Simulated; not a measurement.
# Mg2Ni3Se5: one candidate of a structure search, part 3 of 3

Where does this trial cell of Mg2Ni3Se5 go when cell and atoms are let free?

DFT PBE, scalar-relativistic, plane waves, PAW. Earlier steps stand in the parts before.

## (4) Final relaxation

The end of the coarse run is made exact in the group found at a tolerance of 0.06 Å and reduced to its primitive cell. The moments had died out, so spin is switched off.

File input.yaml:

```yaml
crystal:
  lattice:
    - [-1.8363837178, 1.8363837178, 13.0663186591]
    - [1.8363837178, -1.8363837178, 13.0663186591]
    - [1.8363837178, 1.8363837178, -13.0663186591]
  atoms:
    - { symbol: Mg, position: [0.1976740407, 0.1976740407, 0.0] }
    - { symbol: Mg, position: [0.8023259593, 0.8023259593, 0.0] }
    - { symbol: Ni, position: [0.5959754045, 0.5959754045, 0.0] }
    - { symbol: Ni, position: [0.4040245955, 0.4040245955, 0.0] }
    - { symbol: Ni, position: [0.0, 0.0, 0.0] }
    - { symbol: Se, position: [0.6934125439, 0.6934125439, 0.0] }
    - { symbol: Se, position: [0.3065874561, 0.3065874561, 0.0] }
    - { symbol: Se, position: [0.9106450072, 0.9106450072, 0.0] }
    - { symbol: Se, position: [0.5, 0.5, 0.0] }
    - { symbol: Se, position: [0.0893549928, 0.0893549928, 0.0] }
basis:
  ecutwfc: 420
kpoints:
  mp_grid: { grid: [14, 14, 14] }
hamiltonian:
  xc: pbe
scf:
  occupations: { method: gaussian, width: 0.1 }
output:
  forces: true
  stress: true
  eigenvalues: true
relax:
  adjacent_minimum: "off"
  f_tol: 0.01
  max_steps: 80
  cell: { stress_tol: 0.05 }
```

Command:

```bash
$ dft run input.yaml --threads 4 --pin off --max-ram 8192MiB --backend cpu --events-out ev --progress --plain --runs-dir out
```

The log of the run:

```text
Warning: RAYON_NUM_THREADS=4 ignored (pool sized by the plan → 4); use --threads N
basis.fft_grid_basis auto: the FFT boxes are laid along the combinations [[1, 0, 1], [0, 1, 1], [0, 0, 1]] of the cell's own vectors, 3.673, 3.673 and 13.322 Å long. The dense box has 25×25×90 points. Along the cell's own vectors, as sized, it would have 90×90×90, 12.96 times as many. Of the 16 symmetry operations that the crystal satisfies within crystal.symmetry.tolerance (time reversal apart; of a slab, those that keep its plane) the dense box along the cell's own vectors carries 16, and the one as laid loses 12 of those. basis.fft_grid_basis: typed keeps the cell's own vectors: state it where this run's energies or levels are differenced outside the engine with another run's, or held beside a run that keeps those vectors.
Engine: dft, x86_64-unknown-linux-gnu
Pseudopotentials: kind: paw
Pseudopotential: Mg, paw, valence charge 10, recommended cutoff 420 eV (normal), Mg.paw
Pseudopotential: Ni, paw, valence charge 18, recommended cutoff 420 eV (normal), Ni.paw
Pseudopotential: Se, paw, valence charge 16, recommended cutoff 420 eV (normal), Se.paw
Functional definition: PBE
  parameter kappa = 0.804
  parameter beta = 0.06672455060314922
  exchange = pbe_x(kappa = kappa, mu = beta*pi^2/3)
  correlation = pbe_c(beta = beta)
Crystal: 10 atoms, lattice volume = 176.254 Å³
Basis set: ecut = 420 eV, 3439 PW (Γ), FFT grids on a1+a3, a2+a3, a3, exchange–correlation on 50×50×180 points (8 copies of the dense FFT grid, shifted against one another)
Bands: 93, of which v1, the nominal top of the filled ones, is band 77 counted from 1 (76 counted from 0)
Symmetry: 16 space group operations
Space group: I4/mmm (ITA 139), of the structure as read, at distance tolerance 5.6e-5 Å
k-points: 244 of 2744
Non-local potential: Mg, projectors of the file, l = 0: 3, l = 1: 2, l = 2: 1
Non-local potential: Ni, projectors of the file, l = 0: 3, l = 1: 2, l = 2: 3, l = 3: 1
Non-local potential: Se, projectors of the file, l = 0: 2, l = 1: 2, l = 2: 3, l = 3: 1
PAW form: soft (Blöchl's): semilocal exchange-correlation on the pseudo side does not see the compensation charge
PAW one-centre angular grid: Mg, 110 points (default); XC on 64 Gauss nodes
PAW one-centre angular grid: Ni, 590 points (default); XC on 64 Gauss nodes
PAW one-centre angular grid: Se, 590 points (default); XC on 64 Gauss nodes
Initial density: superposition of atomic densities (neutral atoms: chi_scale 0, normalization atom), corrected by the library's trained network
Initial wavefunctions: pseudopotential atomic-orbital guess
Functional: x = pbe(κ = 0.804, μ = 0.2195149727645171), c = pbe(β = 0.06672455060314922)
SCF iter   1: F=—  HF=-48717.199700 eV  |F-HF|=—  |Δ(HF+E_count)|=         —  Δρ=1.34e-2  dr2=3.73e-1  ethr=1.77e-3  ⟨swp⟩=5.5  Hψ=77477  notcnv=0  defer=385
preconditioner: auto → Kerker (q_TF=auto, 2.668 Å⁻¹)  [metal: Δε(μ)=0.005 eV  Ē_g=8.817 eV  σ=0.100 eV  W_gap=0.03  n_scr=62 (ndim 8)  ℏωp=22.4 eV  f_vac=0.002  D(μ)=4.63/eV (n_scr^D=32)]
SCF iter   2: F=—  HF=-48717.189271 eV  |F-HF|=—  |Δ(HF+E_count)|=   1.04e-2  Δρ=5.45e-3  dr2=8.90e-2  ethr=2.42e-4  ⟨swp⟩=1.7  Hψ=26304  notcnv=0  defer=654
SCF iter   3: F=—  HF=-48717.185728 eV  |F-HF|=—  |Δ(HF+E_count)|=   3.54e-3  Δρ=9.23e-4  dr2=7.87e-3  ethr=5.78e-5  ⟨swp⟩=1.0  Hψ=20534  notcnv=0  defer=654
SCF iter   4: F=—  HF=-48717.185469 eV  |F-HF|=—  |Δ(HF+E_count)|=   2.59e-4  Δρ=4.06e-4  dr2=1.68e-3  ethr=5.11e-6  ⟨swp⟩=1.0  Hψ=20535  notcnv=0  defer=654
SCF iter   5: F=—  HF=-48717.185354 eV  |F-HF|=—  |Δ(HF+E_count)|=   1.15e-4  Δρ=2.13e-4  dr2=8.84e-4  ethr=1.09e-6  ⟨swp⟩=1.0  Hψ=20542  notcnv=0  defer=654
SCF iter   6: F=—  HF=-48717.185295 eV  |F-HF|=—  |Δ(HF+E_count)|=   5.94e-5  Δρ=1.37e-4  dr2=3.96e-4  ethr=5.74e-7  ⟨swp⟩=1.0  Hψ=20534  notcnv=0  defer=654
SCF iter   7: F=—  HF=-48717.185247 eV  |F-HF|=—  |Δ(HF+E_count)|=   4.71e-5  Δρ=1.18e-4  dr2=5.33e-5  ethr=2.57e-7  ⟨swp⟩=2.0  Hψ=23334  notcnv=0  defer=654
SCF iter   8: F=—  HF=-48717.185254 eV  |F-HF|=—  |Δ(HF+E_count)|=   6.94e-6  Δρ=4.26e-5  dr2=6.19e-6  ethr=3.46e-8  ⟨swp⟩=2.3  Hψ=32467  notcnv=0  defer=654
SCF iter   9: F=—  HF=-48717.185253 eV  |F-HF|=—  |Δ(HF+E_count)|=   1.25e-6  Δρ=1.82e-5  dr2=6.71e-7  ethr=4.02e-9  ⟨swp⟩=2.2  Hψ=35047  notcnv=0  defer=654
SCF iter  10: F=—  HF=-48717.185253 eV  |F-HF|=—  |Δ(HF+E_count)|=   6.74e-8  Δρ=1.17e-5  dr2=3.07e-7  ethr=4.35e-10  ⟨swp⟩=2.1  Hψ=37050  notcnv=0  defer=654
SCF iter  11: F=-48717.185253 eV  HF=-48717.185253 eV  |F-HF|=1.76e-8  |Δ(HF+E_count)|=   6.86e-9  Δρ=2.73e-6  dr2=1.47e-8  ethr=6.49e-11  ⟨swp⟩=8.2  Hψ=102790  notcnv=0
SCF 1 converged in 11 iterations: F = -48717.185253 eV  dr2 = 1.47e-8
relax step   1: F+E_penalty+E_count = -48717.18525308 eV  Δ(F+E_penalty+E_count) = +0.000e0 eV  max|allowed force component| = 3.221e-2 eV/Å  Δτ_max = 0.0000 Å  P = +0.102 GPa  Ω = 176.254 Å³  (11 SCF iters, dr2 threshold 1.00e-7 eV, accepted)
[... 15 lines left out ...]
relax step   2: F+E_penalty+E_count = -48717.18547576 eV  Δ(F+E_penalty+E_count) = -2.227e-4 eV  max|allowed force component| = 1.825e-2 eV/Å  Δτ_max = 0.0030 Å  P = +0.002 GPa  Ω = 176.445 Å³  energy of the carried Pulay correction = -2.465e-5 eV  (9 SCF iters, dr2 threshold 6.48e-8 eV, accepted)
[... 13 lines left out ...]
relax step   3: F+E_penalty+E_count = -48717.18555269 eV  Δ(F+E_penalty+E_count) = -7.693e-5 eV  max|allowed force component| = 4.104e-3 eV/Å  Δτ_max = 0.0029 Å  P = -0.012 GPa  Ω = 176.454 Å³  energy of the carried Pulay correction = -2.577e-5 eV  (9 SCF iters, dr2 threshold 2.08e-8 eV, accepted)
[... 17 lines left out ...]
relax step   4: F+E_penalty+E_count = -48717.18557868 eV  Δ(F+E_penalty+E_count) = -2.599e-5 eV  max|allowed force component| = 4.088e-3 eV/Å  Δτ_max = 0.0000 Å  P = -0.012 GPa  Ω = 176.454 Å³  stress off target by 1.43e-2 GPa  SCF on the basis re-selected at this cell (its energy is not comparable with the rows above)  (9 SCF iters)
basis re-selected at this cell: Δ(F+E_penalty+E_count) = -2.599e-5 eV, ΔP = -0.000 GPa vs the last step (what re-selecting the basis moved, of the pressure what is left beyond the Pulay correction that the steps carried, after the strain that the cell walked since its last selection, with what the two solves' SCF thresholds leave and, on support functions, any second-order correction that the steps lacked; it is no measure of the basis error at this ecutwfc). This SCF's stress stands 1.43e-2 GPa from its target on what of the cell is left free (relax.cell.stress_tol is 5.00e-2 GPa) and its largest allowed force component is 4.09e-3 eV/Å (relax.f_tol is 1.00e-2 eV/Å): within both
SCF converged after 9 iterations
Free energy (F): -48717.185579 eV
Harris-Foulkes:  -48717.185579 eV  (|F-HF|=7.28e-12)
Internal energy: -48717.159407 eV  (E = F + TS)
E sigma→0 (E₀):  -48717.172493 eV
Entropy (-TS):   -0.026172 eV (-2.617 meV/atom)
Fermi energy:    11.252583 eV
--- Per-component energies (eV) ---
  E_band       = -3506.676187
  E_kinetic    = 1597.757876
  E_local      = -29824.845273  (includes V_loc(G=0)·N_el)
  E_nonlocal   = -853.874101
  E_hartree    = 13522.979512
  E_xc         = -832.360402
  E_vxc        = -892.657263  (∫ρ·V_xc dr)
  E_paw        = -15053.583698  (= ΣΔE_a)
  E_vpaw       = -579.015203  (= ΣTr[D̂ρ^β])
  E_aug_tail   = -0.001399  (compensation charges beyond the density's cutoff)
  E_ewald      = -17273.231922
  E_smearing   = -0.026172  (= −TS)
  E_closure    = 0.000000  (closes the sum)
  Σ components = -48717.185579   (vs F -48717.185579, Δ=0.00e0)
--- Forces (eV/Å), atoms counted from 1 ---
  atom   1  Mg     0.00000000     0.00000000    -0.00075954
  atom   2  Mg     0.00000000     0.00000000     0.00075954
  atom   3  Ni     0.00000000    -0.00000000     0.00408765
  atom   4  Ni     0.00000000    -0.00000000    -0.00408765
  atom   5  Ni    -0.00000000     0.00000000     0.00000000
  atom   6  Se     0.00000000    -0.00000000    -0.00234789
  atom   7  Se     0.00000000    -0.00000000     0.00234789
  atom   8  Se    -0.00000000     0.00000000     0.00010899
  atom   9  Se    -0.00000000     0.00000000     0.00000000
  atom  10  Se    -0.00000000     0.00000000    -0.00010899
  max |Σ_I F_I| component: 5.91e-18 eV/Å
--- Stress (GPa, compression-positive) ---
       -0.014338       0.000000       0.000000
        0.000000      -0.014338       0.000000
        0.000000       0.000000      -0.007295
  P = ⅓ Tr σ = -0.0120 GPa (-0.120 kbar)
--- Band table (eV; the first three rows and the last of 244) ---
  k-point 0: bands = ["-91.7636", "-91.3193", "-91.3193", "-65.1368", "-65.1367", "-52.3639", "-52.0869", "-52.0869", "-51.7597", "-51.7597", "-51.7597", "-51.7597", "-51.7148", "-51.7147", "-36.9041", "-36.9027", "-36.8997", "-36.8981", "-36.8981", "-36.7307", "-36.7307", "-36.7291", "-36.7291", "-36.6998", "-36.6998", "-36.6998", "-36.6998", "-36.6982", "-36.6975", "-36.3217", "-36.3217", "-36.3081", "-36.3081", "-36.3078", "-36.3078", "-36.2978", "-36.2977", "-36.2892", "-36.2891", "-31.9114", "-31.9093", "-31.8820", "-31.8820", "-31.8812", "-31.8812", "-3.4701", "-2.8818", "-2.8244", "-2.0168", "-1.6202", "5.5526", "6.0290", "7.2999", "7.4953", "8.3887", "8.3887", "8.4828", "8.4828", "8.8372", "8.8372", "9.0927", "9.0927", "9.2094", "9.5760", "9.6316", "9.7031", "9.9185", "9.9497", "10.2923", "10.3015", "10.3015", "10.3605", "10.5420", "10.5420", "10.5822", "10.5822", "10.7187", "10.8353", "10.8353", "11.0430", "12.8443", "12.8516", "13.7439", "14.5995", "15.8607", "16.1839", "16.3229", "17.5195", "17.9383", "17.9595", "18.4012", "18.7430", "18.7430"]
[... 3 lines left out ...]
--- Relaxed structure (3 steps of the walk, 3 accepted, 1 SCFs on fresh bases) ---
  F+E_penalty+E_count = -48717.18557868 eV   max|allowed force component| = 4.088e-3 eV/Å   (the final SCF, on the basis selected at the relaxed cell)
  cell:  # Å, volume = 176.4538 Å³
    - [-1.8370078272065529, 1.8370078272065529, 13.072209762095163]
    - [1.8370078272065529, -1.8370078272065529, 13.072209762095163]
    - [1.8370078272065529, 1.8370078272065529, -13.072209762095163]
  atoms:
    - { symbol: Mg, position: [0.19786574477296215, 0.19786574477296215, 6.120944234914539e-36] }
    - { symbol: Mg, position: [0.8021342552270377, 0.8021342552270377, -2.902681117600395e-35] }
    - { symbol: Ni, position: [0.5961930190517506, 0.5961930190517506, -9.997593544650068e-34] }
    - { symbol: Ni, position: [0.4038069809482493, 0.4038069809482493, -9.920337929431395e-34] }
    - { symbol: Ni, position: [-5.8083806199789155e-21, -5.808380619978845e-21, 5.692402988366576e-35] }
    - { symbol: Se, position: [0.6934231982228974, 0.6934231982228974, 8.701705820930179e-34] }
    - { symbol: Se, position: [0.3065768017771022, 0.3065768017771022, 8.8244528911492e-34] }
    - { symbol: Se, position: [0.9106792431680191, 0.9106792431680191, -4.741968898337488e-35] }
    - { symbol: Se, position: [0.49999999999999994, 0.49999999999999994, 2.746597864855024e-35] }
    - { symbol: Se, position: [0.08932075683198064, 0.08932075683198064, 6.078547880608859e-36] }
```

Run time: 9.8 min. Hardware: 4 threads of Intel Xeon at 2.50GHz (Skylake/Cascade Lake), shared host; peak memory 2.6 GiB.

Relaxation path:

```
step  energy from step 1 (eV/cell)  largest force component (eV/Å)  pressure (GPa)  volume (Å³)
   1                        0.0000                          0.0322            0.10       176.25
   2                       -0.0002                          0.0183            0.00       176.45
   3                       -0.0003                          0.0041           -0.01       176.45
   4                       -0.0003                          0.0041           -0.01       176.45
```

Step 1 is the start. Step 4 repeats the geometry before it on a plane-wave basis chosen anew for that cell, so its energy need not be comparable with the rows above.

Lengths and angles in the start's conventional setting:

|  | before | after | change |
| --- | --- | --- | --- |
| a (Å) | 3.673 | 3.674 | 0.0 % |
| b (Å) | 3.673 | 3.674 | 0.0 % |
| c (Å) | 26.133 | 26.144 | 0.0 % |
| volume (Å³/atom) | 17.63 | 17.65 | +0.1 % |
| shortest distance (Å) | 2.335 | 2.335 | 0.0 % |
| space group (0.01 Å) | I4/mmm | I4/mmm | same |

Forces and stress were held to the start's 16 operations: a distortion of lower symmetry was not tested.

## (5) The same system, input altered

File input.yaml:

```yaml
crystal:
  lattice:
    - [-0.97210229, 0.97210229, 6.91751275]
    - [0.97210229, -0.97210229, 6.91751275]
    - [0.97210229, 0.97210229, -6.91751275]
  atoms:
    - { symbol: Mg, position: [0.1978657448, 0.1978657448, 0.0] }
    - { symbol: Mg, position: [0.8021342552, 0.8021342552, 0.0] }
    - { symbol: Ni, position: [0.5961930191, 0.5961930191, 0.0] }
    - { symbol: Ni, position: [0.4038069809, 0.4038069809, 0.0] }
    - { symbol: Ni, position: [0.0, 0.0, 0.0] }
    - { symbol: Se, position: [0.6934231982, 0.6934231982, 0.0] }
    - { symbol: Se, position: [0.3065768018, 0.3065768018, 0.0] }
    - { symbol: Se, position: [0.9106792432, 0.9106792432, 0.0] }
    - { symbol: Se, position: [0.5, 0.5, 0.0] }
    - { symbol: Se, position: [0.0893207568, 0.0893207568, 0.0] }
basis:
  ecutwfc: 420
kpoints:
  mp_grid: { grid: [14, 14, 14] }
hamiltonian:
  xc: pbe
scf:
  occupations: { method: gaussian, width: 0.1 }
  max_iter: 60
output:
  forces: true
  eigenvalues: true
  stress: true
```

Command:

```bash
$ dft run input.yaml --threads 4 --pin off --max-ram 8192MiB --backend cpu --events-out ev --progress --plain --runs-dir out
```

The log of the run:

```text
Warning: RAYON_NUM_THREADS=4 ignored (pool sized by the plan → 4); use --threads N
basis.fft_grid_basis auto: the FFT boxes are laid along the combinations [[1, 0, 1], [0, 1, 1], [0, 0, 1]] of the cell's own vectors, 1.944, 1.944 and 7.053 Å long. The dense box has 15×15×48 points. Along the cell's own vectors, as sized, it would have 48×48×48, 10.24 times as many. Of the 16 symmetry operations that the crystal satisfies within crystal.symmetry.tolerance (time reversal apart; of a slab, those that keep its plane) the dense box along the cell's own vectors carries 16, and the one as laid loses 12 of those. basis.fft_grid_basis: typed keeps the cell's own vectors: state it where this run's energies or levels are differenced outside the engine with another run's, or held beside a run that keeps those vectors.
[... 10 set-up lines as earlier in the session ...]
Crystal: 10 atoms, lattice volume = 26.148 Å³
Basis set: ecut = 420 eV, 515 PW (Γ), FFT grids on a1+a3, a2+a3, a3, exchange–correlation on 30×30×96 points (8 copies of the dense FFT grid, shifted against one another)
Bands: 93, of which v1, the nominal top of the filled ones, is band 77 counted from 1 (76 counted from 0)
[... 1 set-up line as earlier in the session ...]
Space group: I4/mmm (ITA 139), of the structure as read, at distance tolerance 3.0e-5 Å
k-points: 244 of 2744
[... 10 set-up lines as earlier in the session ...]
SCF iter   1: F=—  HF=-48520.326394 eV  |F-HF|=—  |Δ(HF+E_count)|=         —  Δρ=4.32e0  dr2=4.14e3  ethr=1.77e-3  ⟨swp⟩=33.9  Hψ=315835  notcnv=0  defer=262
preconditioner: auto → LDOS  [metal: Δε(μ)=0.011 eV  Ē_g=38.948 eV  σ=0.100 eV  W_gap=0.06  n_scr=24 (ndim 8)  ℏωp=70.4 eV  f_vac=0.062  D(μ)=1.96/eV (n_scr^D=24)  β→1.0]
SCF iter   2: F=—  HF=-48106.537096 eV  |F-HF|=—  |Δ(HF+E_count)|=    4.14e2  Δρ=1.94e0  dr2=4.63e2  ethr=1.77e-3  ⟨swp⟩=19.2  Hψ=232556  notcnv=0  defer=2658
preconditioner: auto → Kerker (q_TF=auto, 3.666 Å⁻¹)  [metal: Δε(μ)=0.013 eV  Ē_g=57.119 eV  σ=0.100 eV  W_gap=0.07  n_scr=24 (ndim 8)  ℏωp=81.5 eV  f_vac=0.000  D(μ)=1.49/eV (n_scr^D=6)  β→0.5]
SCF iter   3: F=—  HF=-47877.244580 eV  |F-HF|=—  |Δ(HF+E_count)|=    2.29e2  Δρ=6.41e-1  dr2=5.29e1  ethr=1.77e-3  ⟨swp⟩=16.8  Hψ=156089  notcnv=0  defer=2894
SCF iter   4: F=—  HF=-47867.751992 eV  |F-HF|=—  |Δ(HF+E_count)|=    9.49e0  Δρ=3.62e-1  dr2=2.77e1  ethr=1.77e-3  ⟨swp⟩=13.2  Hψ=104193  notcnv=0  defer=2672
SCF iter   5: F=—  HF=-47862.572636 eV  |F-HF|=—  |Δ(HF+E_count)|=    5.18e0  Δρ=1.93e-1  dr2=3.81e0  ethr=1.77e-3  ⟨swp⟩=12.5  Hψ=91578  notcnv=0  defer=2710
SCF iter   6: F=—  HF=-47861.612039 eV  |F-HF|=—  |Δ(HF+E_count)|=   9.61e-1  Δρ=4.55e-2  dr2=1.65e-1  ethr=1.77e-3  ⟨swp⟩=9.9  Hψ=79579  notcnv=0  defer=2453
SCF iter   7: F=—  HF=-47861.978829 eV  |F-HF|=—  |Δ(HF+E_count)|=   3.67e-1  Δρ=1.45e-2  dr2=3.73e-2  ethr=1.07e-4  ⟨swp⟩=8.9  Hψ=95587  notcnv=0  defer=2336
SCF iter   8: F=—  HF=-47861.954073 eV  |F-HF|=—  |Δ(HF+E_count)|=   2.48e-2  Δρ=8.63e-3  dr2=3.45e-2  ethr=2.42e-5  ⟨swp⟩=6.1  Hψ=65792  notcnv=0  defer=2253
SCF iter   9: F=—  HF=-47861.950791 eV  |F-HF|=—  |Δ(HF+E_count)|=   3.28e-3  Δρ=3.35e-3  dr2=3.96e-3  ethr=2.24e-5  ⟨swp⟩=4.3  Hψ=47975  notcnv=0  defer=2212
SCF iter  10: F=—  HF=-47861.951671 eV  |F-HF|=—  |Δ(HF+E_count)|=   8.80e-4  Δρ=1.61e-3  dr2=1.32e-3  ethr=2.57e-6  ⟨swp⟩=4.8  Hψ=69147  notcnv=0  defer=2191
SCF iter  11: F=—  HF=-47861.951751 eV  |F-HF|=—  |Δ(HF+E_count)|=   8.03e-5  Δρ=7.64e-4  dr2=7.10e-5  ethr=8.57e-7  ⟨swp⟩=4.2  Hψ=56691  notcnv=0  defer=2189
SCF iter  12: F=—  HF=-47861.951727 eV  |F-HF|=—  |Δ(HF+E_count)|=   2.41e-5  Δρ=3.70e-4  dr2=2.65e-5  ethr=4.61e-8  ⟨swp⟩=6.9  Hψ=85911  notcnv=3  defer=2186
SCF iter  13: F=—  HF=-47861.951722 eV  |F-HF|=—  |Δ(HF+E_count)|=   4.65e-6  Δρ=1.37e-4  dr2=6.08e-6  ethr=1.72e-8  ⟨swp⟩=4.8  Hψ=63063  notcnv=0  defer=2184
SCF iter  14: F=—  HF=-47861.951725 eV  |F-HF|=—  |Δ(HF+E_count)|=   2.40e-6  Δρ=6.65e-5  dr2=1.56e-6  ethr=3.94e-9  ⟨swp⟩=5.1  Hψ=59968  notcnv=1  defer=2183
SCF iter  15: F=—  HF=-47861.951724 eV  |F-HF|=—  |Δ(HF+E_count)|=   1.81e-7  Δρ=2.66e-5  dr2=5.79e-7  ethr=1.01e-9  ⟨swp⟩=5.1  Hψ=64719  notcnv=0  defer=2182
SCF iter  16: F=-47861.951724 eV  HF=-47861.951724 eV  |F-HF|=8.82e-8  |Δ(HF+E_count)|=   1.20e-7  Δρ=1.39e-5  dr2=7.72e-8  ethr=1.00e-12  ⟨swp⟩=18.4  Hψ=567582  notcnv=7
Error: refused after 16 iterations: one_centre_occupation = 6.08e0 (threshold 2.00e0); read on the Mg atom at site 1 (counted from 0), in its partial waves of l = 2. The loop had accepted its state. The figure is how many electrons the atom's PAW partial-wave expansion lays in one spin orbital inside its sphere. Of a state that the partial waves describe, at an atom whose sphere does not reach far into another's, it is at most what a level can hold: about one, and more with the corrected tetrahedra; the threshold leaves room over one. Most likely the run has filled a ghost state, a level that the dataset's projectors bind and the atom lacks (a dataset that is sound under one functional can have one under another), or spheres, of atoms or of an atom and its images, overlap so deeply that the expansion counts electrons twice. The SCF's residuals do not see that, and the energy, the forces and the levels can be wrong by many eV: no result is given. To try: another dataset for the element (`hamiltonian.pseudopotentials`: `source: dft` if the run read another table, another `kind`, or another file under `paw`); where atoms stand so close that spheres overlap deeply, one of a smaller sphere or a norm-conserving one, and a check of the cell and the positions; where they do not, in a run that starts from atoms and not from what this one saved, a damped mixing, which may end on a state that leaves the ghost empty: `scf.mixing.preconditioner: none` with `scf.mixing.beta` at its default or smaller; at another step of the mixing, smaller or larger, or under a restart policy an SCF can converge to a state of higher free energy: the input reference at `scf.mixing.restart` says how to compare two converged runs, both of this deck on this dataset (the refused run is not one); this check reads filled levels alone, so hold a damped run's empty levels and gap against another dataset's. If no spheres overlap deeply and the dataset is of this program's library, report it, with the deck
```

Wall time 1.8 min (4 threads of Intel Xeon at 2.50GHz (Skylake/Cascade Lake), shared host); peak memory 0.92 GiB.

## (6) Diagnosis

The SCF settled after 16 cycles, but the program rejected the state: the PAW expansion on Mg puts 6.08 electrons into one spin orbital, where Pauli's rule allows one and the program refuses over 2. Such a state lies outside what the potentials can describe, so there is no result.

Lengths in ångström are taken as bohr, or scaled as if they were, so every distance is 0.53 of its value. The shortest distance in the input is 1.24 Å, between atoms 5 (Ni) and 8 (Se).

Fix: give the lengths in the unit that the input reads.

## (7) What came out

The summary covers parts 1 to 3. Changes of volume or cell count from the first structure of part 1.

| quantity | value |
| --- | --- |
| symmetry at the end (tolerance 0.05 Å) | space group I4/mmm (No. 139) |
| conventional cell | a = 3.674 Å, b = 3.674 Å, c = 26.144 Å, α = 90.00°, β = 90.00°, γ = 90.00° |
| volume | 17.65 Å³/atom |
| energy over the elements | -0.50 eV/atom |
| gap on the mesh | none (metal) |

What this shows: The space group I4/mmm (No. 139) is kept, and the volume per atom shrinks by 14.1 % from the first guess. A negative formation energy is needed for stability but isn't enough; other structures and compounds were not set against it here. No finished test with a distortion of lower symmetry is shown, so the end may be a saddle point. Other magnetic orders were not searched.
